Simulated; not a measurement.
Here is a calculation.

Contents of input.yaml:

```yaml
crystal:
  lattice:
    - [2.7668085886, 0.0, 0.0]
    - [-1.3834042943, 2.3961265251, 0.0]
    - [0.0, 0.0, 4.46223994]
  atoms:
    - { symbol: W, position: [0.6666666667, 0.3333333333, 0.0] }
    - { symbol: Ru, position: [0.0, 0.0, 0.5] }
hamiltonian:
  xc: pbesol
  pseudopotentials: { kind: paw }
kpoints:
  mp_grid: { grid: [11, 11, 6] }
scf:
  occupations: { method: fermi_dirac, width: 0.05 }
output:
  forces: true
  stress: true
  eigenvalues: true
relax:
  f_tol: 0.01
  max_steps: 40
  cell: { stress_tol: 0.05, p_target: 2.0 }
```

Potentials or basis: built-in PAW.

Launch:

```sh
$ dft run input.yaml --threads 2 --pin off --max-ram 5632MiB --backend cpu --events-out ev --progress --plain --runs-dir out
```

Problem. Estimate the relaxed volume.

Solution. 14.45 Å³/atom.

Problem. Predict the band gap on the k mesh.

Solution. None (metal or under the smearing width).

Final structure:
```cif
data_structure
_symmetry_space_group_name_H-M 'P 1'
_symmetry_Int_Tables_number 1
_cell_length_a 2.7545
_cell_length_b 2.7545
_cell_length_c 4.3970
_cell_angle_alpha 90.000
_cell_angle_beta 90.000
_cell_angle_gamma 120.000
_cell_volume 28.89
loop_
_atom_site_label
_atom_site_type_symbol
_atom_site_fract_x
_atom_site_fract_y
_atom_site_fract_z
_atom_site_occupancy
W1 W 0.66667 0.33333 0.00000 1
Ru1 Ru 0.00000 0.00000 0.50000 1
```

Caveat: the PAW data sets come from PBE, with cores solved anew for the run's functional, which leaves a small shift of forces and pressure. Spin-orbit coupling is left out, which matters for the levels of W.

Run time: the PBEsol cell relaxation behind this (2 atoms in its input) took 10 s of wall time on 2 threads of AMD EPYC 7R43 (Zen 3), with a peak memory of 0.42 GiB. The host was shared, and the program was a development build.
